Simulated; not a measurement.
# CaGaSnH: a two-dimensional strain map

Aim: for CaGaSnH, map the energy over biaxial and axial strain.

Method: DFT r2SCAN, scalar-relativistic, plane waves, PAW.

## (1) The system as given

Symmetry: P3m1, No. 156, trigonal system. The conventional cell has a = 4.385 Å, b = 4.385 Å, c = 4.968 Å, α = 90.00°, β = 90.00°, γ = 120.00°. Ca (site symmetry 3m) has 3 H at 2.54 Å in its first shell of neighbours. Ga (site symmetry 3m) has 1 H at 1.73 Å in its first shell of neighbours. Sn (site symmetry 3m) has 3 Ga at 2.67 Å in its first shell of neighbours. Around H (site symmetry 3m) lie 1 Ga at 1.73 Å and 3 Ca at 2.54 Å.

As a file:

```cif
data_structure
_symmetry_space_group_name_H-M 'P3m1'
_symmetry_Int_Tables_number 156
_cell_length_a 4.3852
_cell_length_b 4.3852
_cell_length_c 4.9679
_cell_angle_alpha 90.000
_cell_angle_beta 90.000
_cell_angle_gamma 120.000
_cell_volume 82.73
loop_
_atom_site_label
_atom_site_type_symbol
_atom_site_symmetry_multiplicity
_atom_site_Wyckoff_symbol
_atom_site_fract_x
_atom_site_fract_y
_atom_site_fract_z
_atom_site_occupancy
Ca1 Ca 1 b 0.33333 0.66667 0.00000 1
Ga1 Ga 1 a 0.00000 0.00000 0.61640 1
Sn1 Sn 1 c 0.66667 0.33333 0.44650 1
H1 H 1 a 0.00000 0.00000 0.96400 1
```

The structure comes from the Crystallography Open Database.

## (2) A first look at the start

Input file input.yaml:

```yaml
crystal:
  lattice:
    - [4.3851980078, 0.0, 0.0]
    - [-2.1925990039, 3.7976928754, 0.0]
    - [0.0, 0.0, 4.9679]
  atoms:
    - { symbol: Ca, position: [0.3333333333, 0.6666666667, 0.0] }
    - { symbol: Ga, position: [0.0, 0.0, 0.6164] }
    - { symbol: Sn, position: [0.6666666667, 0.3333333333, 0.4465] }
    - { symbol: H, position: [0.0, 0.0, 0.964] }
basis:
  ecutwfc: 500
kpoints:
  mp_grid: { grid: [6, 6, 4] }
hamiltonian:
  xc: r2scan
scf:
  occupations: { method: gaussian, width: 0.1 }
output:
  forces: true
  stress: true
  eigenvalues: true
```

Started as:

```console
$ dft run input.yaml --threads 1 --pin off --max-ram 2560MiB --backend cpu --events-out ev --progress --plain --runs-dir out
```

The program printed (excerpt; [...] marks lines left out):

```text
[...]
SCF converged after 7 iterations
Free energy (F): -11668.365480 eV
[...]
E sigma→0 (E₀):  -11668.365474 eV
Entropy (-TS):   -0.000013 eV (-0.003 meV/atom)
Fermi energy:    8.775062 eV
[...]
--- Forces (eV/Å), atoms counted from 1 ---
  atom   1  Ca    -0.00000000    -0.00000000    -0.01095680
  atom   2  Ga     0.00000000    -0.00000000     0.03407334
  atom   3  Sn     0.00000000     0.00000000     0.16723855
  atom   4  H      0.00000000    -0.00000000    -0.19037640
[...]
--- Stress (GPa, compression-positive) ---
       -1.311458       0.000000      -0.000000
       -0.000000      -1.311458      -0.000000
       -0.000000      -0.000000      -1.228104
  P = ⅓ Tr σ = -1.2837 GPa (-12.837 kbar)
--- Band table (eV; the first three rows and the last of 24) ---
  k-point 0: bands = ["-35.2417", "-15.4041", "-15.3271", "-15.3271", "-13.3408", "-13.3408", "-13.2638", "-13.2638", "-13.2528", "-7.1542", "-7.0833", "-7.0833", "-7.0446", "-7.0446", "-2.1480", "3.2998", "6.1198", "7.8389", "7.8389", "9.6735", "11.3485", "11.3485", "11.7220"]
[...]
```

Run time: 14 s. Hardware: 1 thread of Arm Neoverse V1, shared host; peak memory 0.5 GiB.

The cell is taken as given, not relaxed at this level.

## (3) Zero of the scan

Edit input.yaml of step 2 so:

```diff
@@ -13,3 +13,3 @@
 kpoints:
-  mp_grid: { grid: [6, 6, 4] }
+  mp_grid: { grid: [12, 12, 8] }
 hamiltonian:
@@ -17,3 +17,3 @@
 scf:
-  occupations: { method: gaussian, width: 0.1 }
+  occupations: { method: gaussian, width: 0.05 }
 output:
@@ -22 +22,5 @@
   eigenvalues: true
+  write_density: true
+  write_potential: true
+  elf: true
+  volumetric_format: npy
```

Started as:

```console
$ dft run input.yaml --threads 1 --pin off --max-ram 2560MiB --backend cpu --events-out ev --progress --plain --runs-dir out
```

The program printed:

```text
Warning: RAYON_NUM_THREADS=1 ignored (pool sized by the plan → 1); use --threads N
Engine: dft, aarch64-unknown-linux-gnu
Pseudopotentials: kind: paw
Pseudopotential: Ca, paw, valence charge 10, recommended cutoff 500 eV (meta_gga), Ca.paw
Pseudopotential: Ga, paw, valence charge 13, recommended cutoff 500 eV (meta_gga), Ga.paw
Pseudopotential: Sn, paw, valence charge 14, recommended cutoff 500 eV (meta_gga), Sn.paw
Pseudopotential: H, paw, valence charge 1, recommended cutoff 500 eV (meta_gga), H.paw
Functional definition: r2SCAN
  parameter k0 = 0.174
  parameter k1 = 0.065
  parameter a1 = 4.9479
  exchange = r2scan_x(k0 = k0, k1 = k1, a1 = a1)
  correlation = r2scan_c
Crystal: 4 atoms, lattice volume = 82.734 Å³
Basis set: ecut = 500 eV, 2041 PW (Γ), exchange–correlation on 128×128×160 points (64 copies of the dense FFT grid, shifted against one another)
Bands: 23, of which v1, the nominal top of the filled ones, is band 19 counted from 1 (18 counted from 0)
Symmetry: 6 space group operations
Space group: P3m1 (ITA 156), of the structure as read, at distance tolerance 4.4e-5 Å
k-points: 131 of 1152 (time reversal used)
Non-local potential: Ca, projectors of the file, l = 0: 3, l = 1: 2, l = 2: 2
Non-local potential: Ga, projectors of the file, l = 0: 2, l = 1: 2, l = 2: 3, l = 3: 1
Non-local potential: Sn, projectors of the file, l = 0: 2, l = 1: 2, l = 2: 2, l = 3: 2
Non-local potential: H, projectors of the file, l = 0: 2, l = 1: 1
PAW form: soft (Blöchl's): semilocal exchange-correlation on the pseudo side does not see the compensation charge
PAW frozen core: Ca, regenerated for the run's functional (the file was generated under x = pbe(κ = 0.804, μ = 0.2195149727645171), c = pbe(β = 0.06672455060314922))
PAW frozen core: Ga, regenerated for the run's functional (the file was generated under x = pbe(κ = 0.804, μ = 0.2195149727645171), c = pbe(β = 0.06672455060314922))
PAW frozen core: Sn, regenerated for the run's functional (the file was generated under x = pbe(κ = 0.804, μ = 0.2195149727645171), c = pbe(β = 0.06672455060314922))
PAW one-centre angular grid: Ca, 302 points (default); XC on 160 Gauss nodes
PAW one-centre angular grid: Ga, 590 points (default); XC on 160 Gauss nodes
PAW one-centre angular grid: Sn, 590 points (default); XC on 249 of its mesh's 2787 points in the sphere
PAW one-centre angular grid: H, 302 points (default); XC on 160 Gauss nodes
Initial density: superposition of atomic densities (neutral atoms: chi_scale 0, normalization atom), corrected by the library's trained network
Initial wavefunctions: pseudopotential atomic-orbital guess
Functional: x = r2scan, c = r2scan; τ floored in thin density (d = 2e-4 eV/Å³)
SCF iter   1: F=—  HF=-11668.342486 eV  |F-HF|=—  |Δ(HF+E_count)|=         —  Δρ=7.04e-3  dr2=5.17e-2  dr2_τ=9.26e-3  ethr=1.77e-3  ⟨swp⟩=8.2  Hψ=16542  notcnv=0
preconditioner: auto → Resta (q_TF=auto, 2.396 Å⁻¹)  ε∞=2.8  [insulator: Δε(μ)=0.509 eV  Ē_g=18.228 eV  σ=0.050 eV  W_gap=1.00  n_scr=20 (ndim 8)  ℏωp=24.5 eV  f_vac=0.000  D(μ)=0.00/eV (n_scr^D=0)  ε∞_Penn≈2.8]
SCF iter   2: F=—  HF=-11668.379417 eV  |F-HF|=—  |Δ(HF+E_count)|=   3.69e-2  Δρ=2.71e-3  dr2=9.56e-3  dr2_τ=1.97e-4  ethr=1.36e-4  ⟨swp⟩=2.8  Hψ=6770  notcnv=0
SCF iter   3: F=—  HF=-11668.378391 eV  |F-HF|=—  |Δ(HF+E_count)|=   1.03e-3  Δρ=1.53e-3  dr2=1.82e-3  dr2_τ=5.69e-5  ethr=2.52e-5  ⟨swp⟩=2.0  Hψ=5438  notcnv=0
SCF iter   4: F=—  HF=-11668.378413 eV  |F-HF|=—  |Δ(HF+E_count)|=   2.20e-5  Δρ=4.54e-4  dr2=1.61e-4  dr2_τ=1.09e-5  ethr=4.80e-6  ⟨swp⟩=2.0  Hψ=4323  notcnv=0
SCF iter   5: F=—  HF=-11668.378483 eV  |F-HF|=—  |Δ(HF+E_count)|=   7.01e-5  Δρ=9.96e-5  dr2=1.08e-5  dr2_τ=3.55e-7  ethr=4.25e-7  ⟨swp⟩=3.0  Hψ=5508  notcnv=0
SCF iter   6: F=—  HF=-11668.378493 eV  |F-HF|=—  |Δ(HF+E_count)|=   1.01e-5  Δρ=1.99e-5  dr2=3.53e-7  dr2_τ=1.46e-8  ethr=2.84e-8  ⟨swp⟩=2.9  Hψ=5430  notcnv=0
SCF iter   7: F=-11668.378493 eV  HF=-11668.378493 eV  |F-HF|=1.96e-8  |Δ(HF+E_count)|=   2.94e-7  Δρ=5.99e-6  dr2=3.70e-8  dr2_τ=8.59e-10  ethr=2.63e-10  ⟨swp⟩=11.0  Hψ=24393  notcnv=0
SCF 1 converged in 7 iterations: F = -11668.378493 eV  dr2 = 3.70e-8
SCF converged after 7 iterations
Free energy (F): -11668.378493 eV
Harris-Foulkes:  -11668.378493 eV  (|F-HF|=1.96e-8)
Internal energy: -11668.378493 eV  (E = F + TS)
E sigma→0 (E₀):  -11668.378493 eV
Fermi energy:    8.775013 eV
--- Per-component energies (eV) ---
  E_band       = -327.736248
  E_kinetic    = 593.451216
  E_local      = -3882.952252  (includes V_loc(G=0)·N_el)
  E_nonlocal   = 456.837667
  E_hartree    = 1852.074156
  E_xc         = -582.847706
  E_vxc        = -370.933961  (∫ρ·V_xc dr)
  E_paw        = -7027.293226  (= ΣΔE_a)
  E_vpaw       = -850.514609  (= ΣTr[D̂ρ^β])
  E_aug_tail   = -0.000496  (compensation charges beyond the density's cutoff)
  E_vtau       = 22.224162  (kinetic-family band-sum trace: ∫τ·v_τ [+ j·A + Jᵃ·Aᵃ] dr)
  E_ewald      = -3077.509437
  E_core_change = -0.138415  (= ΣΔE_core)
  E_smearing   = -0.000000  (= −TS)
  E_closure    = -0.000000  (closes the sum)
  Σ components = -11668.378493   (vs F -11668.378493, Δ=0.00e0)
--- Forces (eV/Å), atoms counted from 1 ---
  atom   1  Ca    -0.00000000    -0.00000000    -0.00535128
  atom   2  Ga     0.00000000    -0.00000000     0.02522639
  atom   3  Sn     0.00000000     0.00000000     0.17074081
  atom   4  H      0.00000000    -0.00000000    -0.19064086
  max |Σ_I F_I| component: 2.49e-5 eV/Å
--- Stress (GPa, compression-positive) ---
       -1.345742       0.000000      -0.000000
        0.000000      -1.345742      -0.000000
       -0.000000      -0.000000      -1.052482
  P = ⅓ Tr σ = -1.2480 GPa (-12.480 kbar)
--- Band table (eV; the first three rows and the last of 131) ---
  k-point 0: bands = ["-35.2449", "-15.4051", "-15.3311", "-15.3311", "-13.3427", "-13.3427", "-13.2638", "-13.2638", "-13.2516", "-7.1542", "-7.0847", "-7.0847", "-7.0456", "-7.0456", "-2.1491", "3.2968", "6.1191", "7.8389", "7.8389", "9.6720", "11.3483", "11.3483", "11.7228"]
  k-point 1: bands = ["-35.2449", "-15.4063", "-15.3310", "-15.3310", "-13.3428", "-13.3428", "-13.2637", "-13.2637", "-13.2513", "-7.1533", "-7.0848", "-7.0848", "-7.0456", "-7.0456", "-2.0814", "2.9292", "6.4707", "7.9119", "7.9119", "9.7853", "10.9248", "10.9248", "11.8015"]
  k-point 2: bands = ["-35.2449", "-15.4093", "-15.3310", "-15.3310", "-13.3430", "-13.3430", "-13.2635", "-13.2635", "-13.2503", "-7.1510", "-7.0851", "-7.0851", "-7.0457", "-7.0457", "-1.8986", "2.2174", "7.1496", "8.1173", "8.1173", "9.9884", "10.4152", "10.4152", "11.4565"]
  k-point 130: bands = ["-35.2425", "-15.4065", "-15.3633", "-15.3537", "-13.3393", "-13.3356", "-13.2654", "-13.2629", "-13.2396", "-7.1267", "-7.1029", "-7.0772", "-7.0501", "-7.0405", "0.8738", "1.0173", "3.6126", "5.0177", "6.2998", "9.7469", "11.8079", "11.8250", "12.0232"]
```

It took 87 s on 1 thread of Arm Neoverse V1, shared host; peak memory 0.62 GiB.

Density in a lattice plane of the grid's cell (edges 4.39 and 4.97 Å, at 0.000 of the third edge), which holds Ga and H.

Ten even steps from '0' (0.04 e/Å³) to '9' (48.56 e/Å³):
```
0000000000000000000000
0000000000000000000000
0000000000000000000000
0000000000000000000000
0000000000000000000000
2100000000000000000001
7510000000000000000015
9610000000000000000016
3200000000000000000002
0000000000000000000000
0000000000000000000000
0000000000000000000000
0000000000000000000000
0000000000000000000000
0000000000000000000000
0000000000000000000000
0000000000000000000000
0000000000000000000000
0000000000000000000000
0000000000000000000000
```
Columns run along the first of these edges and rows up along the second, over one cell in 22 and 20 even steps from the bottom left corner. Atoms in the plane (fractional): Ga at (0.00, 0.62), H at (0.00, 0.96).

ELF in the same plane.

Ten even steps from ' ' (0.02) to '@' (1.00):
```
@@@@@@@@%%==..                  ..==%%@@@@@@
@@@@@@%%##==..                  ..==##%%@@@@
######**++--::..              ..::--++**####
------------::::....      ....::::----------
....::::::----------::::::----------::::::..
    ..::::--==========--==========--::::..  
..    ..::--==++++==========++++==--::..    
--    ..::--==++++==========++++==--::..    
      ..::--++++++==------==++++++--::..    
......::--==++++====------====++++==--::....
::::::::--==++++==----------==++++==--::::::
::::::--============------============--::::
::::::::----======================----::::::
  ........::--====++++++++++====--::........
          ..::--==++++++++++==--::..        
            ..::::----------::::..          
====--....      ..............      ....--==
@@%%##++--..                      ..--++##%%
@@@@@@%%**::                      ::**%%@@@@
@@@@@@@@%%==                      ==%%@@@@@@
```
Columns run along the first of these edges and rows up along the second, over one cell in 22 and 20 even steps from the bottom left corner. Atoms in the plane (fractional): Ga at (0.00, 0.62), H at (0.00, 0.96).

Both are smooth fields of the valence electrons: close to the nuclei they are not physical.

Maxima of ELF outside the ion cores: 1.00 at H; 0.79 beside Sn, off the lines to its neighbours, 1.6 Å from Sn; 0.66 between the atoms, 1.4 Å from Ga.

The reference gives a free energy of -11668.3785 eV, pressure -1.25 GPa, largest force 0.191 eV/Å and gap on the mesh 0.44 eV.

## (4) Setting up a two-dimensional strain map

The cell is strained by p along both x and y and by q along z, with fractional coordinates fixed.

## (5) p = -0.050, q = -0.050

Edit input.yaml of step 3 so:

```diff
@@ -2,5 +2,5 @@
   lattice:
-    - [4.3851980078, 0.0, 0.0]
-    - [-2.1925990039, 3.7976928754, 0.0]
-    - [0.0, 0.0, 4.9679]
+    - [4.1659381074, 0.0, 0.0]
+    - [-2.0829690537, 3.6078082316, 0.0]
+    - [0.0, 0.0, 4.719505]
   atoms:
@@ -22,5 +22 @@
   eigenvalues: true
-  write_density: true
-  write_potential: true
-  elf: true
-  volumetric_format: npy
```

Started as:

```console
$ dft run input.yaml --threads 1 --pin off --max-ram 2560MiB --backend cpu --events-out ev --progress --plain --runs-dir out
```

The program printed (excerpt; [...] marks lines left out):

```text
Warning: RAYON_NUM_THREADS=1 ignored (pool sized by the plan → 1); use --threads N
[...]
[... 4 set-up lines as earlier in the session ...]
[...]
  atom   1  Ca     0.00000000     0.00000000     0.06134296
  atom   2  Ga     0.00000000     0.00000000    -0.14883378
  atom   3  Sn     0.00000000    -0.00000000    -0.21900764
  atom   4  H      0.00000000     0.00000000     0.30646497
[...]
--- Stress (GPa, compression-positive) ---
       10.254491      -0.000000      -0.000000
        0.000000      10.254491       0.000000
       -0.000000       0.000000       7.285213
  P = ⅓ Tr σ = 9.2647 GPa (92.647 kbar)
--- Band table (eV; the first three rows and the last of 131) ---
[... band rows left out ...]
[...]
```

Wall time 58 s (1 thread of Arm Neoverse V1, shared host); peak memory 0.6 GiB.

## (6) Point p = -0.050, q = 0.000

Edit input.yaml of step 5 so:

```diff
@@ -4,3 +4,3 @@
     - [-2.0829690537, 3.6078082316, 0.0]
-    - [0.0, 0.0, 4.719505]
+    - [0.0, 0.0, 4.9679]
   atoms:
@@ -22 +22,5 @@
   eigenvalues: true
+  write_density: true
+  write_potential: true
+  elf: true
+  volumetric_format: npy
```

Started as:

```console
$ dft run input.yaml --threads 1 --pin off --max-ram 2560MiB --backend cpu --events-out ev --progress --plain --runs-dir out
```

The program printed (excerpt; [...] marks lines left out):

```text
[...]
SCF converged after 9 iterations
Free energy (F): -11668.230509 eV
[...]
E sigma→0 (E₀):  -11668.230483 eV
Entropy (-TS):   -0.000052 eV (-0.013 meV/atom)
Fermi energy:    9.988571 eV
[...]
--- Forces (eV/Å), atoms counted from 1 ---
  atom   1  Ca     0.00000000     0.00000000    -0.00359183
  atom   2  Ga     0.00000000     0.00000000     0.24798193
  atom   3  Sn     0.00000000    -0.00000000    -0.06252854
  atom   4  H     -0.00000000    -0.00000000    -0.18181676
[...]
--- Stress (GPa, compression-positive) ---
        8.109144       0.000000       0.000000
        0.000000       8.109144      -0.000000
        0.000000      -0.000000       1.396442
  P = ⅓ Tr σ = 5.8716 GPa (58.716 kbar)
--- Band table (eV; the first three rows and the last of 131) ---
[... band rows left out ...]
[...]
```

It took 89 s on 1 thread of Arm Neoverse V1, shared host; peak memory 0.62 GiB.

Density in a lattice plane of the grid's cell (edges 4.17 and 4.97 Å, at 0.000 of the third edge), which holds Ga and H.

Ten even steps from ' ' (0.04 e/Å³) to '@' (48.53 e/Å³):
```
                                        
                                        
                                        
                                        
                                        
::..                                  ..
##==..                              ..==
@@**..                              ..**
--::                                  ::
                                        
                                        
                                        
                                        
                                        
                                        
                                        
                                        
                                        
                                        
                                        
```
Columns run along the first of these edges and rows up along the second, over one cell in 20 and 20 even steps from the bottom left corner. Atoms in the plane (fractional): Ga at (0.00, 0.62), H at (0.00, 0.96).

ELF in the same plane.

Values, 12 rows by 10 columns:
```
0.98 0.98 0.68 0.09 0.03 0.04 0.03 0.10 0.68 0.97
0.62 0.58 0.42 0.19 0.07 0.05 0.07 0.19 0.42 0.58
0.16 0.22 0.29 0.40 0.33 0.27 0.33 0.40 0.29 0.22
0.09 0.08 0.29 0.51 0.52 0.45 0.52 0.51 0.29 0.08
0.19 0.07 0.31 0.56 0.51 0.41 0.51 0.56 0.31 0.07
0.15 0.22 0.37 0.57 0.42 0.34 0.42 0.57 0.37 0.22
0.25 0.28 0.44 0.51 0.41 0.37 0.41 0.51 0.44 0.28
0.17 0.21 0.33 0.46 0.50 0.50 0.50 0.46 0.33 0.21
0.05 0.07 0.16 0.37 0.51 0.54 0.51 0.37 0.16 0.07
0.29 0.19 0.09 0.13 0.16 0.17 0.16 0.13 0.09 0.19
0.95 0.87 0.32 0.05 0.05 0.05 0.04 0.05 0.32 0.87
0.98 1.00 0.69 0.06 0.04 0.07 0.04 0.06 0.68 0.99
```
Columns run along the first of these edges and rows up along the second, over one cell in 10 and 12 even steps from the bottom left corner. Atoms in the plane (fractional): Ga at (0.00, 0.62), H at (0.00, 0.96).

Both are smooth fields of the valence electrons: close to the nuclei they are not physical.

Maxima of ELF outside the ion cores: 1.00 at H; 0.79 beside Sn, off the lines to its neighbours, 1.6 Å from Sn; 0.64 between the atoms, 1.4 Å from Ga.

## (7) At p = -0.050, q = 0.050

Edit input.yaml of step 6 so:

```diff
@@ -4,3 +4,3 @@
     - [-2.0829690537, 3.6078082316, 0.0]
-    - [0.0, 0.0, 4.9679]
+    - [0.0, 0.0, 5.216295]
   atoms:
@@ -22,5 +22 @@
   eigenvalues: true
-  write_density: true
-  write_potential: true
-  elf: true
-  volumetric_format: npy
```

Started as:

```console
$ dft run input.yaml --threads 1 --pin off --max-ram 2560MiB --backend cpu --events-out ev --progress --plain --runs-dir out
```

The program printed (excerpt; [...] marks lines left out):

```text
Warning: RAYON_NUM_THREADS=1 ignored (pool sized by the plan → 1); use --threads N
[...]
[... 4 set-up lines as earlier in the session ...]
[...]
  atom   1  Ca     0.00000000     0.00000000    -0.05072888
  atom   2  Ga     0.00000000     0.00000000     0.40080841
  atom   3  Sn     0.00000000    -0.00000000     0.09966881
  atom   4  H     -0.00000000    -0.00000000    -0.44978163
[...]
--- Stress (GPa, compression-positive) ---
        6.396673       0.000000       0.000000
        0.000000       6.396673      -0.000000
        0.000000      -0.000000      -2.875204
  P = ⅓ Tr σ = 3.3060 GPa (33.060 kbar)
--- Band table (eV; the first three rows and the last of 131) ---
[... band rows left out ...]
[...]
```

Wall time 63 s (1 thread of Arm Neoverse V1, shared host); peak memory 0.63 GiB.

## (8) p = 0.000, q = -0.050

Edit input.yaml of step 7 so:

```diff
@@ -2,5 +2,5 @@
   lattice:
-    - [4.1659381074, 0.0, 0.0]
-    - [-2.0829690537, 3.6078082316, 0.0]
-    - [0.0, 0.0, 5.216295]
+    - [4.3851980078, 0.0, 0.0]
+    - [-2.1925990039, 3.7976928754, 0.0]
+    - [0.0, 0.0, 4.719505]
   atoms:
```

Started as:

```console
$ dft run input.yaml --threads 1 --pin off --max-ram 2560MiB --backend cpu --events-out ev --progress --plain --runs-dir out
```

The program printed (excerpt; [...] marks lines left out):

```text
[...]
SCF converged after 7 iterations
Free energy (F): -11668.346675 eV
[...]
E sigma→0 (E₀):  -11668.346675 eV
Fermi energy:    9.308963 eV
[...]
--- Forces (eV/Å), atoms counted from 1 ---
  atom   1  Ca     0.00000000     0.00000000     0.06398957
  atom   2  Ga    -0.00000000     0.00000000    -0.37275445
  atom   3  Sn     0.00000000    -0.00000000    -0.00127486
  atom   4  H      0.00000000    -0.00000000     0.31001845
[...]
--- Stress (GPa, compression-positive) ---
       -0.316129       0.000000       0.000000
        0.000000      -0.316129      -0.000000
        0.000000      -0.000000       3.769876
  P = ⅓ Tr σ = 1.0459 GPa (10.459 kbar)
--- Band table (eV; the first three rows and the last of 131) ---
[... band rows left out ...]
[...]
```

Run time: 66 s. Hardware: 1 thread of Arm Neoverse V1, shared host; peak memory 0.61 GiB.

## (9) Point p = 0.000, q = 0.050

Edit input.yaml of step 8 so:

```diff
@@ -4,3 +4,3 @@
     - [-2.1925990039, 3.7976928754, 0.0]
-    - [0.0, 0.0, 4.719505]
+    - [0.0, 0.0, 5.216295]
   atoms:
```

Started as:

```console
$ dft run input.yaml --threads 1 --pin off --max-ram 2560MiB --backend cpu --events-out ev --progress --plain --runs-dir out
```

The program printed (excerpt; [...] marks lines left out):

```text
Warning: RAYON_NUM_THREADS=1 ignored (pool sized by the plan → 1); use --threads N
[...]
[... 4 set-up lines as earlier in the session ...]
[...]
  atom   1  Ca     0.00000000     0.00000000    -0.06186303
  atom   2  Ga     0.00000000     0.00000000     0.17934288
  atom   3  Sn     0.00000000    -0.00000000     0.35641932
  atom   4  H      0.00000000     0.00000000    -0.47388364
[...]
--- Stress (GPa, compression-positive) ---
       -2.067983       0.000000       0.000000
       -0.000000      -2.067983       0.000000
        0.000000       0.000000      -4.549723
  P = ⅓ Tr σ = -2.8952 GPa (-28.952 kbar)
--- Band table (eV; the first three rows and the last of 131) ---
[... band rows left out ...]
[...]
```

Wall time 67 s (1 thread of Arm Neoverse V1, shared host); peak memory 0.64 GiB.

(Continued in part 2 of 2.)
